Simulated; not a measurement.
# EuPdH3 (Pm-3m): Yb in place of Pd, part 2 of 3

Aim: put Yb in place of Pd into a supercell of EuPdH3 (Pm-3m) with 20 atoms, relax the atoms and find what it costs and how the neighbours respond.

DFT PBE, scalar-relativistic, plane waves, PAW. Earlier steps stand in the parts before.

**3. Charge 0: seeking the state of the open shells on a coarse mesh**

The input, input.yaml:

```yaml
crystal:
  lattice:
    - [-3.8055552489, 3.8055552489, 3.8055552489]
    - [3.8055552489, -3.8055552489, 3.8055552489]
    - [3.8055552489, 3.8055552489, -3.8055552489]
  atoms:
    - { symbol: Eu, position: [0.5, 0.5, 0.5], spin: 7.31 }
    - { symbol: Eu, position: [0.0, 0.0, 0.5], spin: 7.31 }
    - { symbol: Eu, position: [0.0, 0.5, 0.0], spin: 7.31 }
    - { symbol: Eu, position: [0.5, 0.0, 0.0], spin: 7.31 }
    - { symbol: H, position: [0.0, 0.25, 0.25] }
    - { symbol: H, position: [0.5, 0.75, 0.25] }
    - { symbol: H, position: [0.5, 0.25, 0.75] }
    - { symbol: H, position: [0.0, 0.75, 0.75] }
    - { symbol: H, position: [0.25, 0.5, 0.75] }
    - { symbol: H, position: [0.75, 0.0, 0.75] }
    - { symbol: H, position: [0.75, 0.5, 0.25] }
    - { symbol: H, position: [0.25, 0.0, 0.25] }
    - { symbol: H, position: [0.75, 0.75, 0.0] }
    - { symbol: H, position: [0.25, 0.25, 0.0] }
    - { symbol: H, position: [0.25, 0.75, 0.5] }
    - { symbol: H, position: [0.75, 0.25, 0.5] }
    - { symbol: Yb, position: [0.0, 0.0, 0.0], spin: 1.0 }
    - { symbol: Pd, position: [0.5, 0.5, 0.0] }
    - { symbol: Pd, position: [0.5, 0.0, 0.5] }
    - { symbol: Pd, position: [0.0, 0.5, 0.5] }
basis:
  ecutwfc: 420
  xc_grid: 2
kpoints:
  mp_grid: { grid: [1, 1, 1], shift: [0.0, 0.0, 0.0] }
hamiltonian:
  xc: pbe
scf:
  occupations: { method: gaussian, width: 0.05 }
output:
  forces: true
  stress: false
  eigenvalues: true
  populations: true
  hubbard: { sites: [{ species: Eu, l: f }, { species: Yb, l: f }] }
magnetization:
  spin_polarized: true
```

Run with:

```console
$ dft run input.yaml --threads 8 --pin off --max-ram 14336MiB --backend cpu --events-out ev --progress --plain --runs-dir out
```

The program printed:

```text
Warning: where an SCF of this run starts from atoms to list the orders of its open shells, Eu (sites 0, 1, 2, 3, from 0) starts with 6.32 μB on its 4f shell and 0.68 μB on its 5d shell, in the place of the 7.31 μB that the deck gives it: its open shells can hold no more by Hund's first rule. To start from spheres of the given moment, type scf.initial_density.shell_occupations: []
Warning: where an SCF of this run starts from atoms to list the orders of its open shells, Yb (site 16, from 0) starts with 0.44 μB on its 4f shell and 0.44 μB on its 5d shell, in the place of the 1.00 μB that the deck gives it: its open shells can hold no more by Hund's first rule. To start from spheres of the given moment, type scf.initial_density.shell_occupations: []
Warning: RAYON_NUM_THREADS=8 ignored (pool sized by the plan → 8); use --threads N
Eu: projections on atomic orbitals take those of the free atom [Kr 4d10] 4f7 5s2 5p6 5d0 6s2, of charge +0.00 (hamiltonian.pseudopotentials.projection_atoms); the dataset's partial waves leave at most 1.0e-3 of an orbital's norm unspanned inside its sphere
Yb: projections on atomic orbitals take those of the free atom [Kr 4d10] 4f14 5s2 5p6 5d0 6s2, of charge +0.00 (hamiltonian.pseudopotentials.projection_atoms); the dataset's partial waves leave at most 1.5e-4 of an orbital's norm unspanned inside its sphere
Engine: dft, x86_64-unknown-linux-gnu
Pseudopotentials: kind: paw
Pseudopotential: Eu, paw, valence charge 17, recommended cutoff 420 eV (normal), Eu.paw
Pseudopotential: H, paw, valence charge 1, recommended cutoff 420 eV (normal), H.paw
Pseudopotential: Yb, paw, valence charge 24, recommended cutoff 420 eV (normal), Yb.paw
Pseudopotential: Pd, paw, valence charge 18, recommended cutoff 420 eV (normal), Pd.paw
Functional definition: PBE
  parameter kappa = 0.804
  parameter beta = 0.06672455060314922
  exchange = pbe_x(kappa = kappa, mu = beta*pi^2/3)
  correlation = pbe_c(beta = beta)
Crystal: 20 atoms, lattice volume = 220.452 Å³
Basis set: ecut = 420 eV, 4213 PW (Γ), exchange–correlation on 90×90×90 points (8 copies of the dense FFT grid, shifted against one another)
Bands: 115, of which v1, the nominal top of the filled ones, is band 79 counted from 1 (78 counted from 0)
Symmetry: 48 space group operations
Space group: Im-3m (ITA 229), of the structure as read, at distance tolerance 6.0e-5 Å
Magnetic group: BNS 229.140 (UNI 1642), of the structure as read, at distance tolerance 6.0e-5 Å
k-points: 1
Non-local potential: Eu, projectors of the file, l = 0: 3, l = 1: 2, l = 2: 2, l = 3: 3
Non-local potential: H, projectors of the file, l = 0: 2, l = 1: 1
Non-local potential: Yb, projectors of the file, l = 0: 3, l = 1: 2, l = 2: 2, l = 3: 3
Non-local potential: Pd, projectors of the file, l = 0: 2, l = 1: 2, l = 2: 2, l = 3: 1
PAW form: soft (Blöchl's): semilocal exchange-correlation on the pseudo side does not see the compensation charge
PAW one-centre angular grid: Eu, 590 points (default); XC on 64 Gauss nodes
PAW one-centre angular grid: H, 110 points (default); XC on 64 Gauss nodes
PAW one-centre angular grid: Yb, 590 points (default); XC on 64 Gauss nodes
PAW one-centre angular grid: Pd, 590 points (default); XC on 64 Gauss nodes
Initial density: superposition of atomic densities (chi_scale 0.1, normalization cell)
Starting moments: Σ|m| = 30.24 μB on 5 of 20 sites
Initial wavefunctions: pseudopotential atomic-orbital guess
Functional: x = pbe(κ = 0.804, μ = 0.2195149727645171), c = pbe(β = 0.06672455060314922)
SCF iter   1: F=—  HF=-70000.048637 eV  |F-HF|=—  |Δ(HF+E_count)|=         —  Δρ=1.15e-1 (↑1.12e-1 ↓1.15e-1)  dr2=1.91e2  dr2_m=2.46e0  M=27.969 μB ∫|m|=28.607 μB  β_m=0.30  ethr=3.10e-3  ⟨swp⟩=6.0  Hψ=781  notcnv=0  defer=2
Mixer restart at iter 1: flushing history
preconditioner: auto → Kerker (q_TF=auto, 2.581 Å⁻¹)  [metal: Δε(μ)=0.022 eV  Ē_g=10.722 eV  σ=0.050 eV  W_gap=0.25  n_scr=54 (ndim 8)  ℏωp=27.8 eV  f_vac=0.000  D(μ)=108.98/eV (n_scr^D=3102)]
spin=Collinear: Kerker preconditioning applied to the charge; magnetization (m = ρ↑ − ρ↓) channel mixes plain (no charge-response kernel on spin).
SCF iter   2: F=—  HF=-69980.054819 eV  |F-HF|=—  |Δ(HF+E_count)|=    2.00e1  Δρ=3.86e-2 (↑3.86e-2 ↓3.69e-2)  dr2=1.27e1  dr2_m=1.16e0  M=29.095 μB ∫|m|=29.679 μB  β_m=0.34  ethr=3.10e-3  ⟨swp⟩=3.5  Hψ=681  notcnv=0  defer=25
SCF iter   3: F=—  HF=-69978.878779 eV  |F-HF|=—  |Δ(HF+E_count)|=    1.18e0  Δρ=2.59e-2 (↑2.59e-2 ↓2.36e-2)  dr2=3.85e0  dr2_m=6.04e-1  M=30.000 μB ∫|m|=30.644 μB  β_m=0.63  ethr=3.10e-3  ⟨swp⟩=2.5  Hψ=457  notcnv=0  defer=22
SCF iter   4: F=—  HF=-69978.999493 eV  |F-HF|=—  |Δ(HF+E_count)|=   1.21e-1  Δρ=1.60e-2 (↑1.60e-2 ↓1.10e-2)  dr2=1.14e0  dr2_m=4.28e-2  M=30.000 μB ∫|m|=31.039 μB  β_m=0.48  ethr=2.44e-3  ⟨swp⟩=4.5  Hψ=513  notcnv=0  defer=25
SCF iter   5: F=—  HF=-69978.749085 eV  |F-HF|=—  |Δ(HF+E_count)|=   2.50e-1  Δρ=6.03e-3 (↑6.03e-3 ↓4.96e-3)  dr2=1.40e-1  dr2_m=2.71e-2  M=30.000 μB ∫|m|=31.037 μB  β_m=0.54  ethr=7.23e-4  ⟨swp⟩=5.0  Hψ=514  notcnv=0  defer=25
SCF iter   6: F=—  HF=-69978.799031 eV  |F-HF|=—  |Δ(HF+E_count)|=   4.99e-2  Δρ=5.94e-3 (↑5.94e-3 ↓2.44e-3)  dr2=1.18e-1  dr2_m=1.73e-2  M=30.000 μB ∫|m|=31.094 μB  β_m=0.77  ethr=8.85e-5  ⟨swp⟩=2.5  Hψ=485  notcnv=0  defer=25
SCF iter   7: F=—  HF=-69978.954661 eV  |F-HF|=—  |Δ(HF+E_count)|=   1.56e-1  Δρ=2.87e-3 (↑2.87e-3 ↓2.49e-3)  dr2=7.71e-2  dr2_m=3.50e-3  M=30.000 μB ∫|m|=31.172 μB  β_m=0.81  ethr=7.45e-5  ⟨swp⟩=4.5  Hψ=552  notcnv=0  defer=26
SCF iter   8: F=—  HF=-69978.963067 eV  |F-HF|=—  |Δ(HF+E_count)|=   8.41e-3  Δρ=2.41e-3 (↑2.41e-3 ↓1.14e-3)  dr2=3.79e-2  dr2_m=2.23e-3  M=30.000 μB ∫|m|=31.207 μB  β_m=0.79  ethr=4.88e-5  ⟨swp⟩=3.0  Hψ=394  notcnv=0  defer=26
SCF iter   9: F=—  HF=-69978.959620 eV  |F-HF|=—  |Δ(HF+E_count)|=   3.45e-3  Δρ=9.59e-4 (↑9.59e-4 ↓5.37e-4)  dr2=1.79e-3  dr2_m=5.69e-4  M=30.000 μB ∫|m|=31.218 μB  β_m=0.90  ethr=2.40e-5  ⟨swp⟩=3.5  Hψ=520  notcnv=0  defer=26
[... 24 lines left out ...]
SCF 1 converged in 31 iterations: F = -69978.963571 eV  dr2 = 6.92e-9
Symmetry: 24 space group operations
Initial density: read from a saved state, or passed on in memory by an earlier SCF of this step, an earlier step, the calling program or the single point that the run made first
Starting moments: Σ|m| = 30.24 μB on 5 of 20 sites; this step starts from the density that it was given
[... 2 lines left out ...]
preconditioner: auto → Kerker (q_TF=auto, 2.581 Å⁻¹)  [metal: Δε(μ)=0.013 eV  Ē_g=10.859 eV  σ=0.050 eV  W_gap=0.15  n_scr=54 (ndim 8)  ℏωp=27.8 eV  f_vac=0.000  D(μ)=78.63/eV (n_scr^D=1960)]
spin=Collinear: Kerker preconditioning applied to the charge; magnetization (m = ρ↑ − ρ↓) channel mixes plain (no charge-response kernel on spin).
[... 2 lines left out ...]
SCF iter   4: F=—  HF=-69978.965250 eV  |F-HF|=—  |Δ(HF+E_count)|=   7.34e-4  Δρ=1.19e-3 (↑1.19e-3 ↓7.72e-6)  dr2=3.54e-3  dr2_m=7.08e-4  M=30.000 μB ∫|m|=31.207 μB  ethr=6.33e-7  ⟨swp⟩=1.5  Hψ=512  notcnv=0
SCF iter   5: F=—  HF=-69978.965230 eV  |F-HF|=—  |Δ(HF+E_count)|=   1.94e-5  Δρ=2.81e-5 (↑2.81e-5 ↓7.64e-7)  dr2=1.81e-6  dr2_m=4.08e-7  M=30.000 μB ∫|m|=31.236 μB  ethr=6.33e-7  ⟨swp⟩=1.0  Hψ=468  notcnv=0
SCF iter   6: F=—  HF=-69978.965230 eV  |F-HF|=—  |Δ(HF+E_count)|=   1.44e-8  Δρ=4.31e-6 (↑4.31e-6 ↓1.71e-7)  dr2=4.22e-8  dr2_m=9.97e-9  M=30.000 μB ∫|m|=31.236 μB  ethr=6.33e-11  ⟨swp⟩=2.5  Hψ=586  notcnv=0
SCF iter   7: F=—  HF=-69978.965230 eV  |F-HF|=—  |Δ(HF+E_count)|=  4.66e-10  Δρ=6.30e-6 (↑6.30e-6 ↓6.48e-8)  dr2=9.77e-8  dr2_m=2.01e-8  M=30.000 μB ∫|m|=31.236 μB  ethr=5.62e-11  ⟨swp⟩=1.5  Hψ=513  notcnv=0
SCF iter   8: F=-69978.965230 eV  HF=-69978.965230 eV  |F-HF|=1.50e-8  |Δ(HF+E_count)|=  5.38e-10  Δρ=2.27e-6 (↑2.27e-6 ↓4.76e-9)  dr2=1.24e-8  dr2_m=2.60e-9  M=30.000 μB ∫|m|=31.236 μB  ethr=6.33e-11  ⟨swp⟩=1.0  Hψ=468  notcnv=0
SCF iter   9: F=-69978.965230 eV  HF=-69978.965230 eV  |F-HF|=1.58e-8  |Δ(HF+E_count)|=  1.46e-11  Δρ=2.31e-6 (↑2.31e-6 ↓4.47e-9)  dr2=1.29e-8  dr2_m=2.70e-9  M=30.000 μB ∫|m|=31.236 μB  ethr=7.83e-12  ⟨swp⟩=1.0  Hψ=468  notcnv=0
SCF 2 converged in 9 iterations: F = -69978.965230 eV  dr2 = 1.29e-8
Initial wavefunctions: those read from a saved state, or passed on in memory by an earlier step or the calling program
iter 1 solved again at ethr=7.80e-12 eV; its pass at ethr=3.10e-3 eV (dr2=1.23e-8 eV) is discarded
SCF iter   1: F=—  HF=-69978.965230 eV  |F-HF|=—  |Δ(HF+E_count)|=         —  Δρ=2.32e-6 (↑2.32e-6 ↓4.80e-9)  dr2=1.29e-8  dr2_m=2.70e-9  M=30.000 μB ∫|m|=31.236 μB  β_m=0.30  ethr=7.80e-12  ⟨swp⟩=4.0  Hψ=742  notcnv=0
preconditioner: auto → Kerker (q_TF=auto, 2.581 Å⁻¹)  [metal: Δε(μ)=0.012 eV  Ē_g=10.861 eV  σ=0.050 eV  W_gap=0.14  n_scr=54 (ndim 8)  ℏωp=27.8 eV  f_vac=0.000  D(μ)=78.99/eV (n_scr^D=1960)]
spin=Collinear: Kerker preconditioning applied to the charge; magnetization (m = ρ↑ − ρ↓) channel mixes plain (no charge-response kernel on spin).
SCF iter   2: F=—  HF=-69978.965230 eV  |F-HF|=—  |Δ(HF+E_count)|=   7.84e-8  Δρ=7.46e-5 (↑7.46e-5 ↓4.50e-7)  dr2=1.38e-5  dr2_m=2.78e-6  M=30.000 μB ∫|m|=31.238 μB  β_m=0.15  ethr=7.80e-12  ⟨swp⟩=5.5  Hψ=789  notcnv=0  recentre
SCF iter   3: F=-69978.965230 eV  HF=-69978.965230 eV  |F-HF|=2.87e-8  |Δ(HF+E_count)|=   7.83e-8  Δρ=3.34e-6 (↑3.34e-6 ↓2.53e-8)  dr2=2.68e-8  dr2_m=5.65e-9  M=30.000 μB ∫|m|=31.236 μB  ethr=7.80e-12  ⟨swp⟩=2.0  Hψ=762  notcnv=0
SCF 3 converged in 3 iterations: F = -69978.965230 eV  dr2 = 2.68e-8
SCF converged after 3 iterations
Magnetization: 30.0000 μB (94.0000 up, 64.0000 down)
Absolute magnetization: 31.2998 μB (∫|ρ↑−ρ↓|, with the PAW one-centre terms)
Spin contamination: 0.5911 ħ² per cell (⟨S²⟩ above its minimum at these occupations)
Per-site moments (μB) at R_I (Å): [(6.67701968472598, 1.1100102431043655), (6.67701968472599, 1.1100102431043655), (6.6770196847259875, 1.1100102431043655), (6.677019684725986, 1.1100102431043655), (0.01477808864671478, 0.784895770085625), (-0.006671276196124812, 0.784895770085625), (-0.006671276196124656, 0.784895770085625), (0.014778088646714567, 0.7848957700856249), (-0.006671276196124862, 0.784895770085625), (0.014778088646714451, 0.7848957700856249), (-0.006671276196124852, 0.784895770085625), (0.01477808864671442, 0.784895770085625), (0.014778088646714448, 0.7848957700856249), (0.014778088646714772, 0.784895770085625), (-0.006671276196124617, 0.784895770085625), (-0.006671276196124738, 0.784895770085625), (-0.4390646841401246, 0.7848957700856249), (0.1478313867457017, 0.784895770085625), (0.14783138674570154, 0.784895770085625), (0.1478313867457028, 0.784895770085625)]
Free energy (F): -69978.965230 eV
Harris-Foulkes:  -69978.965230 eV  (|F-HF|=2.87e-8)
Internal energy: -69978.866490 eV  (E = F + TS)
E sigma→0 (E₀):  -69978.915860 eV
Entropy (-TS):   -0.098740 eV (-4.937 meV/atom)
Fermi energy:    13.292843 eV
--- Per-component energies (eV) ---
  E_band       = -546.592361
  E_kinetic    = 3507.671014
  E_local      = -20026.455805  (includes V_loc(G=0)·N_el)
  E_nonlocal   = 3034.404594
  E_hartree    = 8235.411364
  E_xc         = -1514.469788
  E_vxc        = -1826.747533  (∫ρ·V_xc dr)
  E_paw        = -44120.707495  (= ΣΔE_a)
  E_vpaw       = -1706.273313  (= ΣTr[D̂ρ^β])
  E_aug_tail   = -0.013382  (compensation charges beyond the density's cutoff)
  E_ewald      = -19094.706993
  E_smearing   = -0.098740  (= −TS)
  E_closure    = 0.000000  (closes the sum)
  Σ components = -69978.965230   (vs F -69978.965230, Δ=0.00e0)
--- Forces (eV/Å), atoms counted from 1 ---
  atom   1  Eu     0.00000000     0.00000000     0.00000000
  atom   2  Eu     0.00000000     0.00000000     0.00000000
  atom   3  Eu     0.00000000     0.00000000     0.00000000
  atom   4  Eu     0.00000000     0.00000000    -0.00000000
  atom   5  H      2.64078500    -0.00000000     0.00000000
  atom   6  H     -0.00033397     0.00000000    -0.00000000
  atom   7  H      0.00033397     0.00000000     0.00000000
  atom   8  H     -2.64078500    -0.00000000    -0.00000000
  atom   9  H     -0.00000000    -0.00033397    -0.00000000
  atom  10  H     -0.00000000    -2.64078500     0.00000000
  atom  11  H      0.00000000     0.00033397     0.00000000
  atom  12  H      0.00000000     2.64078500    -0.00000000
  atom  13  H      0.00000000    -0.00000000    -2.64078500
  atom  14  H      0.00000000    -0.00000000     2.64078500
  atom  15  H     -0.00000000    -0.00000000     0.00033397
  atom  16  H     -0.00000000    -0.00000000    -0.00033397
  atom  17  Yb     0.00000000    -0.00000000    -0.00000000
  atom  18  Pd     0.00000000    -0.00000000     0.00000000
  atom  19  Pd    -0.00000000     0.00000000     0.00000000
  atom  20  Pd     0.00000000     0.00000000    -0.00000000
  max |Σ_I F_I| component: 5.42e-20 eV/Å
--- Band table (eV) ---
  k-point 0 ↑: bands = ["-71.9443", "-71.9441", "-71.9441", "-37.6882", "-37.6882", "-37.6882", "-37.6817", "-37.6817", "-37.6817", "-37.5933", "-37.5933", "-37.5933", "-37.5195", "-27.7621", "-27.7304", "-27.7304", "-27.7304", "-10.1070", "-10.1070", "-10.1070", "-6.6745", "-6.6745", "-6.6745", "-6.6196", "-6.6196", "-6.6196", "-6.3663", "-6.3663", "-6.3663", "-6.3305", "-6.3144", "-6.3144", "4.8798", "6.4575", "6.4575", "6.6127", "7.1533", "7.1533", "9.2203", "9.2203", "9.2203", "9.3780", "9.3780", "9.3780", "9.7537", "9.7537", "9.7537", "9.9861", "9.9861", "9.9861", "10.0771", "10.0771", "10.0771", "10.1572", "10.7488", "10.7488", "11.6996", "12.8808", "12.9085", "12.9085", "12.9085", "12.9587", "12.9587", "12.9587", "13.0247", "13.0247", "13.0247", "13.0407", "13.0407", "13.0407", "13.0507", "13.0507", "13.0507", "13.1009", "13.1009", "13.1009", "13.1173", "13.1459", "13.1459", "13.1591", "13.1591", "13.1591", "13.1819", "13.1953", "13.1953", "13.1991", "13.1991", "13.1991", "13.2195", "13.2573", "13.2573", "13.2573", "13.2878", "13.2878", "13.2878", "13.3000", "13.3000", "15.9005", "15.9005", "15.9005", "16.7230", "16.7230", "17.3524", "17.3524", "17.3524", "18.3614", "18.3614", "18.3614", "18.9532", "18.9532", "18.9532", "19.5125", "19.5125", "19.5125", "19.9734"]
  k-point 0 ↓: bands = ["-71.7946", "-71.7943", "-71.7943", "-37.5522", "-37.5468", "-37.5468", "-37.5468", "-37.5403", "-37.5403", "-37.5403", "-37.4231", "-37.4231", "-37.4231", "-24.6861", "-24.6459", "-24.6459", "-24.6459", "-9.8892", "-9.8892", "-9.8892", "-4.4045", "-4.4045", "-4.4045", "-4.3056", "-4.3056", "-4.3056", "-3.9892", "-3.9892", "-3.9892", "-3.9516", "-3.9516", "-3.8856", "5.1807", "6.5511", "6.5511", "6.9256", "7.3422", "7.3422", "9.4441", "9.4441", "9.4441", "9.5729", "9.5729", "9.5729", "9.9107", "9.9107", "9.9107", "10.1162", "10.1162", "10.1162", "10.2990", "10.3685", "10.3685", "10.3685", "10.9229", "10.9229", "12.2539", "12.5593", "12.5593", "12.5593", "12.7695", "12.8115", "12.8115", "12.8115", "13.8123", "13.8123", "14.4527", "14.4527", "14.4527", "16.9639", "16.9639", "16.9639", "17.3835", "17.3835", "17.3835", "17.5476", "17.5476", "17.5476", "17.5737", "17.5737", "17.5737", "17.5949", "17.5949", "17.5949", "17.6282", "17.6282", "17.6571", "17.6571", "17.6571", "17.8100", "17.8100", "17.8274", "17.8274", "17.8274", "17.8405", "17.8502", "17.8502", "17.8502", "17.8785", "17.9486", "17.9486", "17.9646", "18.3045", "18.3045", "18.3045", "19.5690", "19.5690", "19.5690", "19.9147", "19.9147", "19.9147", "20.3206", "20.3206", "21.0587", "21.0587"]
--- Löwdin populations: 20 sites ---
  site symbol       q [e]    m [muB]
     0     Eu     16.6058     7.2063
     1     Eu     16.6058     7.2063
     2     Eu     16.6058     7.2063
     3     Eu     16.6058     7.2063
     4      H      1.3106    -0.0122
     5      H      1.3247    -0.0003
     6      H      1.3247    -0.0003
     7      H      1.3106    -0.0122
     8      H      1.3247    -0.0003
     9      H      1.3106    -0.0122
    10      H      1.3247    -0.0003
    11      H      1.3106    -0.0122
    12      H      1.3106    -0.0122
    13      H      1.3106    -0.0122
    14      H      1.3247    -0.0003
    15      H      1.3247    -0.0003
    16     Yb     24.2270     0.7515
    17     Pd     17.0128     0.1339
    18     Pd     17.0128     0.1339
    19     Pd     17.0128     0.1339
  spilling = 0.003162 (of n_electrons = 158.000000)
--- Occupation matrices: 5 shells (Löwdin-built; ε = 2.00e-2, provisional) ---
  Eu0 f_4F: site group D3d (-3m)
  Eu0 f_4F up     Tr n = 6.6872  λ = 0.886 0.886 0.920 0.998 0.998 0.998 0.999  [2× z(x2-y2) 0.33 (T2u 0.99) Eu(1.00) | z(x2-y2) 0.33 (T2u 0.99) A1u(0.99) | 4× xyz 0.25 (T1u 0.75) Eu(0.50)]
  Eu0 f_4F dn     Tr n = 0.0324  λ = 0.001 0.001 0.001 0.001 0.009 0.010 0.010  [7× z3 0.14 (T1u 0.43) Eu(0.57)]
  Eu1 f_4F: site group D3d (-3m)
  Eu1 f_4F up     Tr n = 6.6872  λ = 0.886 0.886 0.920 0.998 0.998 0.998 0.999  [2× z(x2-y2) 0.33 (T2u 0.99) Eu(1.00) | z(x2-y2) 0.33 (T2u 0.99) A1u(0.99) | 4× xyz 0.25 (T1u 0.75) Eu(0.50)]
  Eu1 f_4F dn     Tr n = 0.0324  λ = 0.001 0.001 0.001 0.001 0.009 0.010 0.010  [7× z3 0.14 (T1u 0.43) Eu(0.57)]
  Eu2 f_4F: site group D3d (-3m)
  Eu2 f_4F up     Tr n = 6.6872  λ = 0.886 0.886 0.920 0.998 0.998 0.998 0.999  [2× z(x2-y2) 0.33 (T2u 0.99) Eu(1.00) | z(x2-y2) 0.33 (T2u 0.99) A1u(0.99) | 4× xyz 0.25 (T1u 0.75) Eu(0.50)]
  Eu2 f_4F dn     Tr n = 0.0324  λ = 0.001 0.001 0.001 0.001 0.009 0.010 0.010  [7× z3 0.14 (T1u 0.43) Eu(0.57)]
  Eu3 f_4F: site group D3d (-3m)
  Eu3 f_4F up     Tr n = 6.6872  λ = 0.886 0.886 0.920 0.998 0.998 0.998 0.999  [2× z(x2-y2) 0.33 (T2u 0.99) Eu(1.00) | z(x2-y2) 0.33 (T2u 0.99) A1u(0.99) | 4× xyz 0.25 (T1u 0.75) Eu(0.50)]
  Eu3 f_4F dn     Tr n = 0.0324  λ = 0.001 0.001 0.001 0.001 0.009 0.010 0.010  [7× z3 0.14 (T1u 0.43) Eu(0.57)]
  Yb16 f_4F: site group Oh (m-3m)
  Yb16 f_4F up     Tr n = 6.4453  λ = 0.823 0.823 0.823 0.993 0.993 0.993 1.000  [3× xz2 0.32 (T2u 0.80) T2u(0.80) | 4× xyz 0.25 (T1u 0.60) T1u(0.60)]
  Yb16 f_4F dn     Tr n = 6.9901  λ = 0.998 0.998 0.998 0.999 0.999 0.999 0.999  [7× z3 0.14 (T1u 0.43) T1u(0.43)]
  Tr n, λ and their labels are of the run-group-symmetrised matrices; stabiliser: 24 of 96 elements of G0×{1,Θ} (closed), max defect 5.3e-15 at τ = 4.2e-3
```

It took 10 s on 8 threads of Intel Xeon Platinum 8375C at 2.90GHz (Ice Lake), shared host; peak memory 0.63 GiB.

It ends with free energy -69978.965 eV, no gap on the mesh, cell moment 30.00 μB.

**4. Charge 0, atoms relaxed**

start.run holds the state that an earlier run reached from these same starting moments.

input.yaml: that of step 3 with these lines changed.

```diff
@@ -30,3 +30,3 @@
 kpoints:
-  mp_grid: { grid: [1, 1, 1], shift: [0.0, 0.0, 0.0] }
+  mp_grid: { grid: [4, 4, 4], shift: [0.5, 0.5, 0.5] }
 hamiltonian:
@@ -35,2 +35,3 @@
   occupations: { method: gaussian, width: 0.05 }
+  lower_state_search: "off"
 output:
@@ -41,3 +42,17 @@
   hubbard: { sites: [{ species: Eu, l: f }, { species: Yb, l: f }] }
+  write_density: true
+  write_potential: true
+  elf: true
+  volumetric_format: npy
 magnetization:
   spin_polarized: true
+relax:
+  adjacent_minimum: "off"
+  f_tol: 0.03
+  max_steps: 40
+checkpoint:
+  read: start.run
+  write: ck
+  compress: false
+  write_wavefunctions: false
+  write_every: 100000
```

Run with:

```console
$ dft run input.yaml --threads 8 --pin off --max-ram 14336MiB --backend cpu --events-out ev --progress --plain --runs-dir out
```

The program printed, cut to the lines that bear on the results:

```text
checkpoint.read: the saved state is not known to keep all of this run's symmetry; the run is made under 24 of its 48 symmetry operations, on 7 k-points of its mesh in the place of 6
Warning: RAYON_NUM_THREADS=8 ignored (pool sized by the plan → 8); use --threads N
[...]
spin=Collinear: Kerker preconditioning applied to the charge; magnetization (m = ρ↑ − ρ↓) channel mixes plain (no charge-response kernel on spin).
[...]
SCF iter   8: F=—  HF=-69977.296102 eV  |F-HF|=—  |Δ(HF+E_count)|=   2.02e-7  Δρ=3.03e-5 (↑3.03e-5 ↓8.01e-6)  dr2=2.91e-6  dr2_m=2.73e-7  M=30.063 μB ∫|m|=30.449 μB  β_m=0.89  ethr=1.41e-9  ⟨swp⟩=2.0  Hψ=2474  notcnv=0  defer=94
```

(Continued in part 3 of 3.)
